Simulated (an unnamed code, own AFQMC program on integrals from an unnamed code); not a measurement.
**The aluminium atom (doublet): AFQMC on the coupled-cluster ladder, aug-cc-pVTZ**

Aim: compute the aluminium atom (doublet) with auxiliary-field quantum Monte Carlo on the same integrals as coupled cluster, and set the energies side by side.

The runs use the unnamed code, Gaussian basis, and an in-house AFQMC program on its integrals; all values are calculated; aug-cc-pVTZ, frozen cores.

To be run: Full CI; PBE (unrestricted); r2SCAN (unrestricted); PBE0 (unrestricted); B3LYP (unrestricted); wB97M-V (unrestricted); B2PLYP (unrestricted); CCSD(T) on UHF; Full CI; Full CI (quartet); Phaseless AFQMC, CISD trial on UHF; Phaseless AFQMC, single-determinant trial on UHF; Free-projection AFQMC, CISD trial on UHF.

### 1 The atom

A free atom, in its lowest state of this spin that the program finds.

1 atom, charge 0, spin multiplicity 2.

### 2 Full CI

File in.yaml:

```yaml
crystal:
  periodic: [false, false, false]
  atoms:
    - {symbol: Al, position_ang: [0.000000, 0.000000, 0.000000]}
basis:
  gaussian: {orbitals: aug-cc-pVTZ}
magnetization: {spin_polarized: false, initial_magnetization: 1}
correlation: {method: fci, electrons: outside_noble_gas}
```

Run with:

```bash
> dft run in.yaml --threads 1 --pin off --events-out ev --progress --plain --max-ram 24576MiB --backend cuda --devices 0, --max-vram 18GiB
```

Log:

```text
Functional definition: HF
  name "HF"
  cite "Fock, Z. Phys. 61, 126 (1930) doi:10.1007/BF01340294"
  parent pbe
  exchange = exact_x
  correlation = 0
460 factors; integrals over basis functions are off by at most 3.5e-8 eV
mean field evaluation 1: about -6581.3902 eV, gradient 2.4e0 eV
mean field evaluation 2: about -6581.3902 eV, gradient 2.4e0 eV
mean field evaluation 4: about -6581.7601 eV, gradient 6.4e-1 eV
mean field evaluation 8: about -6581.7618 eV, gradient 1.8e-2 eV
mean field evaluation 16: about -6576.3517 eV, gradient 6.3e-2 eV
mean field evaluation 32: about -6581.7618 eV, gradient 1.2e-5 eV
mean field evaluation 64: about -6581.7618 eV, gradient 1.3e-3 eV
mean field -6581.76184664 eV, -241.8752865855 hartree, gradient 7.5e-6 eV, S^2 0.750000; 7 other end points of the search recorded, 0 dependent functions left out
mean field evaluation 96: about -6581.6108 eV, gradient 1.7e0 eV
5 core orbitals not correlated: weight in the atoms' cores, before any rotation towards them, 1.000 or more for the frozen orbitals, at most 0.000 for the correlated occupied ones
reference -6581.76184664 eV, -241.8752865855 hartree; 2, 1 occupied and 43, 44 virtual orbitals, 460 factors
state -6583.30442681 eV, -241.9319753613 hartree
Total energy: -6583.30442681 eV, -241.9319753613 hartree
```

It took 23 s on 1 × NVIDIA H100 80GB HBM3 with 1 thread of AMD EPYC 7R13 (Zen 3), shared host; peak host memory 1.6 GiB.

From the report: 5,674 determinants, symmetry B3u.

### 3 PBE (unrestricted)

File in.yaml:

```yaml
crystal:
  periodic: [false, false, false]
  atoms:
    - {symbol: Al, position_ang: [0.000000, 0.000000, 0.000000]}
basis:
  gaussian: {orbitals: aug-cc-pVTZ}
magnetization: {spin_polarized: true, initial_magnetization: 1}
hamiltonian: {xc: {name: PBE}}
output: {orbitals: {seedname: orbitals}}
```

Run with:

```bash
> dft run in.yaml --threads 1 --pin off --events-out ev --progress --plain --max-ram 8192MiB --backend cpu
```

Log:

```text
Functional definition: PBE
  name "PBE"
  cite "Perdew, Burke & Ernzerhof, Phys. Rev. Lett. 77, 3865 (1996) doi:10.1103/PhysRevLett.77.3865"
  parent pbe
  parameter kappa = 0.804
  parameter beta = 0.06672455060314922
  exchange = pbe_x(kappa = kappa, mu = beta*pi^2/3)
  correlation = pbe_c(beta = beta)
352 factors; their error is unknown
mean field evaluation 1: about -6591.3192 eV, gradient 2.4e0 eV
mean field evaluation 2: about -6591.3996 eV, gradient 8.3e-1 eV
mean field evaluation 4: about -6591.4092 eV, gradient 5.6e-2 eV
mean field evaluation 8: about -6591.4041 eV, gradient 2.6e-4 eV
mean field evaluation 16: about -6591.4040 eV, gradient 6.0e-2 eV
mean field -6591.40410096 eV, -242.2296328960 hartree, gradient 1.6e-5 eV, S^2 0.755188; 2 other end points of the search recorded, 0 dependent functions left out
reference -6591.40415711 eV, -242.2296349594 hartree; 7, 6 occupied and 43, 44 virtual orbitals, 352 factors
Total energy: -6591.40415711 eV, -242.2296349594 hartree
```

Run time: 1.4 s. Hardware: 1 thread of AMD EPYC 7R13 (Zen 3), shared host; peak memory 1.6 GiB.

From the report: ⟨S²⟩ of the determinant 0.755 (pure doublet: 0.75).

### 4 r2SCAN (unrestricted)

in.yaml: that of step 3 with these lines changed.

```diff
@@ -7,3 +7,2 @@
 magnetization: {spin_polarized: true, initial_magnetization: 1}
-hamiltonian: {xc: {name: PBE}}
-output: {orbitals: {seedname: orbitals}}
+hamiltonian: {xc: {name: r2SCAN}}
```

The command is unchanged.

Log:

```text
Functional definition: r2SCAN
  name "r2SCAN"
  cite "Furness, Kaplan, Ning, Perdew & Sun, J. Phys. Chem. Lett. 11, 8208 (2020) doi:10.1021/acs.jpclett.0c02405"
  cite "Furness, Kaplan, Ning, Perdew & Sun, J. Phys. Chem. Lett. 11, 9248 (2020) doi:10.1021/acs.jpclett.0c03077"
  parent r2scan
  parameter k0 = 0.174
  parameter k1 = 0.065
  parameter a1 = 4.9479
  exchange = r2scan_x(k0 = k0, k1 = k1, a1 = a1)
  correlation = r2scan_c
352 factors; their error is unknown
mean field evaluation 1: about -6594.1589 eV, gradient 2.3e0 eV
mean field evaluation 2: about -6594.2495 eV, gradient 7.6e-1 eV
mean field evaluation 4: about -6594.2558 eV, gradient 5.2e-2 eV
mean field evaluation 8: about -6594.2512 eV, gradient 9.4e-4 eV
mean field evaluation 16: about -6594.2512 eV, gradient 2.9e-2 eV
mean field evaluation 32: about -6594.2512 eV, gradient 1.2e-4 eV
mean field -6594.25117173 eV, -242.3342608172 hartree, gradient 1.8e-5 eV, S^2 0.762077; 2 other end points of the search recorded, 0 dependent functions left out
reference -6594.25119293 eV, -242.3342615961 hartree; 7, 6 occupied and 43, 44 virtual orbitals, 352 factors
Total energy: -6594.25119293 eV, -242.3342615961 hartree
```

It took 2.5 s on 1 thread of AMD EPYC 7R13 (Zen 3), shared host; peak memory 1.6 GiB.

From the report: ⟨S²⟩ of the determinant 0.762 (pure doublet: 0.75).

### 5 PBE0 (unrestricted)

in.yaml: that of step 4 with these lines changed.

```diff
@@ -7,2 +7,3 @@
 magnetization: {spin_polarized: true, initial_magnetization: 1}
-hamiltonian: {xc: {name: r2SCAN}}
+hamiltonian: {xc: {name: PBE0}}
+output: {orbitals: {seedname: orbitals}}
```

Same command.

Log:

```text
Functional definition: PBE0
  name "PBE0"
  cite "Adamo & Barone, J. Chem. Phys. 110, 6158 (1999) doi:10.1063/1.478522"
  cite "Perdew, Burke & Ernzerhof, Phys. Rev. Lett. 77, 3865 (1996) doi:10.1103/PhysRevLett.77.3865"
  parent pbe
  parameter a = 0.25
  parameter kappa = 0.804
  parameter beta = 0.06672455060314922
  exchange = (1 - a)*pbe_x(kappa = kappa, mu = beta*pi^2/3) + a*exact_x
  correlation = pbe_c(beta = beta)
355 factors; their error is unknown
mean field evaluation 1: about -6591.9393 eV, gradient 1.9e0 eV
mean field evaluation 2: about -6591.9980 eV, gradient 4.9e-1 eV
mean field evaluation 4: about -6592.0021 eV, gradient 4.2e-2 eV
mean field evaluation 8: about -6592.0211 eV, gradient 6.8e-4 eV
mean field evaluation 16: about -6592.0211 eV, gradient 1.3e-5 eV
mean field -6592.02114998 eV, -242.2523090293 hartree, gradient 3.1e-5 eV, S^2 0.757123; 1 other end points of the search recorded, 0 dependent functions left out
reference -6592.02118815 eV, -242.2523104320 hartree; 7, 6 occupied and 43, 44 virtual orbitals, 355 factors
Total energy: -6592.02118815 eV, -242.2523104320 hartree
```

It took 1.4 s on 1 thread of AMD EPYC 7R13 (Zen 3), shared host; peak memory 1.6 GiB.

From the report: ⟨S²⟩ of the determinant 0.757 (pure doublet: 0.75).

### 6 B3LYP (unrestricted)

in.yaml: that of step 5 with these lines changed.

```diff
@@ -7,3 +7,2 @@
 magnetization: {spin_polarized: true, initial_magnetization: 1}
-hamiltonian: {xc: {name: PBE0}}
-output: {orbitals: {seedname: orbitals}}
+hamiltonian: {xc: {name: B3LYP}}
```

Launched as before.

Log:

```text
Functional definition: B3LYP
  name "B3LYP"
  cite "Stephens, Devlin, Chabalowski & Frisch, J. Phys. Chem. 98, 11623 (1994) doi:10.1021/j100096a001"
  cite "Becke, Phys. Rev. A 38, 3098 (1988) doi:10.1103/PhysRevA.38.3098"
  cite "Lee, Yang & Parr, Phys. Rev. B 37, 785 (1988) doi:10.1103/PhysRevB.37.785"
  cite "Vosko, Wilk & Nusair, Can. J. Phys. 58, 1200 (1980) doi:10.1139/p80-159"
  parameter a0 = 0.2
  parameter ax = 0.72
  parameter ac = 0.81
  exchange = (1 - a0 - ax)*slater_x + ax*b88_x + a0*exact_x
  correlation = (1 - ac)*vwn_rpa_c + ac*lyp_c
355 factors; their error is unknown
mean field evaluation 1: about -6595.6889 eV, gradient 2.0e0 eV
mean field evaluation 2: about -6595.7438 eV, gradient 5.8e-1 eV
mean field evaluation 4: about -6595.7476 eV, gradient 4.3e-2 eV
mean field evaluation 8: about -6595.7618 eV, gradient 3.2e-4 eV
mean field evaluation 16: about -6595.7618 eV, gradient 3.5e-4 eV
mean field -6595.76182630 eV, -242.3897763485 hartree, gradient 1.6e-5 eV, S^2 0.754766; 1 other end points of the search recorded, 0 dependent functions left out
reference -6595.76202006 eV, -242.3897834691 hartree; 7, 6 occupied and 43, 44 virtual orbitals, 355 factors
Total energy: -6595.76202006 eV, -242.3897834691 hartree
```

Run time: 1.2 s. Hardware: 1 thread of AMD EPYC 7R13 (Zen 3), shared host; peak memory 1.6 GiB.

From the report: ⟨S²⟩ of the determinant 0.755 (pure doublet: 0.75).

### 7 wB97M-V (unrestricted)

in.yaml: that of step 6 with these lines changed.

```diff
@@ -7,2 +7,3 @@
 magnetization: {spin_polarized: true, initial_magnetization: 1}
-hamiltonian: {xc: {name: B3LYP}}
+hamiltonian: {xc: {name: wB97M-V}}
+output: {orbitals: {seedname: orbitals}}
```

Same command.

Log:

```text
Functional definition: wB97M-V
  name "wB97M-V"
  cite "Mardirossian & Head-Gordon, J. Chem. Phys. 144, 214110 (2016) doi:10.1063/1.4952647"
  cite "Becke, J. Chem. Phys. 107, 8554 (1997) doi:10.1063/1.475007"
  cite "Vydrov & Van Voorhis, J. Chem. Phys. 133, 244103 (2010) doi:10.1063/1.3521275"
  # Of w^i u^j: cxij and so on, Table III.
  parameter omega = 0.3/bohr
  parameter cx = 0.15
  parameter cx01 = 1.007
  parameter cx10 = 0.259
  parameter css00 = 0.443
  parameter css04 = -1.437
  parameter css10 = -4.535
  parameter css20 = -3.390
  parameter css43 = 4.278
  parameter cos00 = 1.000
  parameter cos10 = 1.358
  parameter cos20 = 2.924
  parameter cos21 = -8.812
  parameter cos60 = -1.390
  parameter cos61 = 9.142
  parameter b = 6.0
  parameter c = 0.01
  gx(w, u) = 1 - cx + cx01*u + cx10*w
  gss(w, u) = css00 + css04*u^4 + css10*w + css20*w^2 + css43*w^4*u^3
  gos(w, u) = cos00 + cos10*w + (cos20 + cos21*u)*w^2 + (cos60 + cos61*u)*w^6
  exchange = spin_sum(e_x_unif_sr(omega)*gx(b97_w, b97_u_x)) + cx*exact_x_sr(omega) + exact_x_lr(omega)
  correlation = spin_sum(e_c_pw_mod_same_spin*gss(b97_w, b97_u_same))
      + integral(e_c_pw_mod_opposite_spin*gos(b97_w_opposite, b97_u_opposite)) + vv10(b, c)
352 factors; their error is unknown
129 factors; integrals over basis functions are off by at most 4.8e-4 eV
mean field evaluation 1: about -6594.6747 eV, gradient 1.5e0 eV
mean field evaluation 2: about -6594.7215 eV, gradient 5.2e-1 eV
mean field evaluation 4: about -6594.7293 eV, gradient 1.9e-1 eV
mean field evaluation 8: about -6594.7399 eV, gradient 2.0e-3 eV
mean field -6594.73985659 eV, -242.3522196543 hartree, gradient 2.4e-5 eV, S^2 0.751181; 0 other end points of the search recorded, 0 dependent functions left out
reference -6594.73990594 eV, -242.3522214682 hartree; 7, 6 occupied and 43, 44 virtual orbitals, 352 factors
Total energy: -6594.73990594 eV, -242.3522214682 hartree
```

Wall time 2.2 s (1 thread of AMD EPYC 7R13 (Zen 3), shared host); peak memory 1.6 GiB.

From the report: ⟨S²⟩ of the determinant 0.751 (pure doublet: 0.75).

### 8 B2PLYP (unrestricted)

in.yaml: that of step 7 with these lines changed.

```diff
@@ -7,3 +7,3 @@
 magnetization: {spin_polarized: true, initial_magnetization: 1}
-hamiltonian: {xc: {name: wB97M-V}}
-output: {orbitals: {seedname: orbitals}}
+hamiltonian: {xc: {name: B2PLYP}}
+correlation: {electrons: outside_noble_gas}
```

Launched as before.

Log:

```text
Functional definition: B2PLYP
  name "B2PLYP"
  cite "Grimme, J. Chem. Phys. 124, 034108 (2006) doi:10.1063/1.2148954"
  cite "Becke, Phys. Rev. A 38, 3098 (1988) doi:10.1103/PhysRevA.38.3098"
  cite "Lee, Yang & Parr, Phys. Rev. B 37, 785 (1988) doi:10.1103/PhysRevB.37.785"
  parameter a = 0.53
  parameter c = 0.27
  exchange = (1 - a)*b88_x + a*exact_x
  correlation = (1 - c)*lyp_c + c*(mp2_os + mp2_ss)
304 factors; integrals over basis functions are off by at most 1.5e-4 eV
mean field evaluation 1: about -6591.5787 eV, gradient 2.0e0 eV
mean field evaluation 2: about -6591.5774 eV, gradient 2.0e0 eV
mean field evaluation 4: about -6591.6656 eV, gradient 1.5e-1 eV
mean field evaluation 8: about -6591.6656 eV, gradient 6.6e-3 eV
mean field -6591.66564346 eV, -242.2392444056 hartree, gradient 8.5e-6 eV, S^2 0.758913; 0 other end points of the search recorded, 0 dependent functions left out
5 core orbitals not correlated: weight in the atoms' cores, before any rotation towards them, 1.000 or more for the frozen orbitals, at most 0.000 for the correlated occupied ones
reference -6591.66576016 eV, -242.2392486944 hartree; 2, 1 occupied and 43, 44 virtual orbitals, 304 factors
second order -1.30908326 eV of doubles, -0.00000000 eV of singles
Total energy: -6592.01921264 eV, -242.2522378335 hartree
```

Run time: 0.82 s. Hardware: 1 thread of AMD EPYC 7R13 (Zen 3), shared host; peak memory 1.6 GiB.

From the report: ⟨S²⟩ of the determinant 0.759 (pure doublet: 0.75).

### 9 CCSD(T) on UHF

in.yaml: that of step 8 with these lines changed.

```diff
@@ -7,3 +7,2 @@
 magnetization: {spin_polarized: true, initial_magnetization: 1}
-hamiltonian: {xc: {name: B2PLYP}}
-correlation: {electrons: outside_noble_gas}
+correlation: {method: ccsd_t, electrons: outside_noble_gas, hamiltonian_folder: ham}
```

Run with:

```bash
> dft run in.yaml --threads 1 --pin off --events-out ev --progress --plain --max-ram 24576MiB --backend cuda --devices 0, --max-vram 18GiB
```

Log:

```text
Functional definition: HF
  name "HF"
  cite "Fock, Z. Phys. 61, 126 (1930) doi:10.1007/BF01340294"
  parent pbe
  exchange = exact_x
  correlation = 0
304 factors; integrals over basis functions are off by at most 1.5e-4 eV
mean field evaluation 1: about -6581.5694 eV, gradient 2.8e0 eV
mean field evaluation 2: about -6581.5695 eV, gradient 2.8e0 eV
mean field evaluation 4: about -6581.8678 eV, gradient 2.8e-1 eV
mean field evaluation 8: about -6581.8676 eV, gradient 3.0e-3 eV
mean field evaluation 16: about -6581.8656 eV, gradient 2.8e-1 eV
mean field evaluation 32: about -6577.4117 eV, gradient 5.8e-4 eV
mean field evaluation 64: about -6575.9470 eV, gradient 3.4e-4 eV
mean field evaluation 96: about -6576.5423 eV, gradient 3.8e0 eV
mean field evaluation 128: about -6581.8738 eV, gradient 3.2e-1 eV
mean field evaluation 160: about -6572.3245 eV, gradient 3.2e0 eV
mean field evaluation 192: about -6566.2406 eV, gradient 1.4e-3 eV
mean field evaluation 224: about -6572.3766 eV, gradient 9.0e-2 eV
mean field evaluation 256: about -6581.8676 eV, gradient 1.5e-3 eV
mean field evaluation 288: about -6578.8195 eV, gradient 1.4e-3 eV
mean field evaluation 320: about -6581.8676 eV, gradient 9.9e-4 eV
mean field -6581.86762692 eV, -241.8791739392 hartree, gradient 1.8e-6 eV, S^2 0.769994; 14 other end points of the search recorded, 0 dependent functions left out
determinant -6581.86762692 eV, -241.8791739392 hartree, with singles and doubles -6583.30800099 eV, -241.9321067101 hartree
determinant -6578.81951485 eV, -241.7671578869 hartree, with singles and doubles -6580.10093215 eV, -241.8142491040 hartree
determinant -6577.41165516 eV, -241.7154199973 hartree, with singles and doubles -6579.24385940 eV, -241.7827522615 hartree
determinant -6576.46385249 eV, -241.6805888918 hartree, with singles and doubles -6578.27730418 eV, -241.7472320120 hartree
determinant -6575.94696989 eV, -241.6615938064 hartree, with singles and doubles -6579.73856233 eV, -241.8009322587 hartree
5 core orbitals not correlated: weight in the atoms' cores, before any rotation towards them, 1.000 or more for the frozen orbitals, at most 0.000 for the correlated occupied ones
reference -6581.86762692 eV, -241.8791739392 hartree; 2, 1 occupied and 43, 44 virtual orbitals, 304 factors
second order -0.98228090 eV of doubles, -0.00000000 eV of singles
cycle   1  -1.38666099 eV  change   -4.0e-2 eV  update   1.8e-2
cycle   2  -1.38829621 eV  change   -1.6e-3 eV  update   4.3e-3
cycle   3  -1.39097324 eV  change   -2.7e-3 eV  update   1.6e-3
cycle   4  -1.39169063 eV  change   -7.2e-4 eV  update   4.3e-4
cycle   5  -1.39178113 eV  change   -9.0e-5 eV  update   1.1e-4
cycle   6  -1.39180388 eV  change   -2.3e-5 eV  update   2.8e-5
cycle   7  -1.39181430 eV  change   -1.0e-5 eV  update   9.5e-6
cycle   8  -1.39181558 eV  change   -1.3e-6 eV  update   2.5e-6
perturbative correction -0.03209990 eV, -0.0011796495 hartree
Total energy: -6583.29154239 eV, -241.9315018677 hartree
```

Wall time 36 s (1 × NVIDIA H100 80GB HBM3 with 1 thread of AMD EPYC 7R13 (Zen 3), shared host); peak host memory 1.6 GiB.

From the report: ⟨S²⟩ of the determinant 0.770 (pure doublet: 0.75); correlation -1.4239 eV; T1 0.019; largest double amplitude 0.06.

This run also writes the integrals to the folder ham.

### 10 Full CI

File in.yaml:

```yaml
hamiltonian:
  integrals:
    folder: ../ham
correlation: {method: fci}
```

The command is unchanged.

Log:

```text
Functional definition: HF
  name "HF"
  cite "Fock, Z. Phys. 61, 126 (1930) doi:10.1007/BF01340294"
  parent pbe
  exchange = exact_x
  correlation = 0
reference -6581.86762692 eV, -241.8791739392 hartree; 2, 1 occupied and 43, 44 virtual orbitals, 304 factors
state -6583.30492591 eV, -241.9319937027 hartree
Total energy: -6583.30492591 eV, -241.9319937027 hartree
```

Wall time 26 s (1 × NVIDIA H100 80GB HBM3 with 1 thread of AMD EPYC 7R13 (Zen 3), shared host); peak host memory 1.6 GiB.

From the report: 5,674 determinants.

### 11 Full CI (quartet)

File in.yaml:

```yaml
crystal:
  periodic: [false, false, false]
  atoms:
    - {symbol: Al, position_ang: [0.000000, 0.000000, 0.000000]}
basis:
  gaussian: {orbitals: aug-cc-pVTZ}
magnetization: {spin_polarized: false, initial_magnetization: 3}
correlation: {method: fci, electrons: outside_noble_gas}
```

The command is unchanged.

Log:

```text
Functional definition: HF
  name "HF"
  cite "Fock, Z. Phys. 61, 126 (1930) doi:10.1007/BF01340294"
  parent pbe
  exchange = exact_x
  correlation = 0
460 factors; integrals over basis functions are off by at most 3.5e-8 eV
mean field evaluation 1: about -6577.4342 eV, gradient 7.8e0 eV
mean field evaluation 2: about -6577.4342 eV, gradient 7.8e0 eV
mean field evaluation 4: about -6579.4582 eV, gradient 6.5e-1 eV
mean field evaluation 8: about -6579.4551 eV, gradient 8.8e-5 eV
mean field evaluation 16: about -6575.4634 eV, gradient 1.1e0 eV
mean field evaluation 32: about -6575.4597 eV, gradient 1.4e0 eV
mean field evaluation 64: about -6579.4551 eV, gradient 5.6e-7 eV
mean field evaluation 96: about -6579.4236 eV, gradient 1.9e0 eV
mean field -6579.45512040 eV, -241.7905159597 hartree, gradient 1.4e-6 eV, S^2 3.750000; 7 other end points of the search recorded, 0 dependent functions left out
mean field evaluation 128: about -6579.4578 eV, gradient 2.1e-4 eV
5 core orbitals not correlated: weight in the atoms' cores, before any rotation towards them, 1.000 or more for the frozen orbitals, at most 0.000 for the correlated occupied ones
reference -6579.45512040 eV, -241.7905159597 hartree; 3, 0 occupied and 42, 45 virtual orbitals, 460 factors
state -6579.85292697 eV, -241.8051350817 hartree
Total energy: -6579.85292697 eV, -241.8051350817 hartree
```

Wall time 32 s (1 × NVIDIA H100 80GB HBM3 with 1 thread of AMD EPYC 7R13 (Zen 3), shared host); peak host memory 1.6 GiB.

From the report: 1,779 determinants, symmetry B2g.

(Continued in part 2 of 2.)
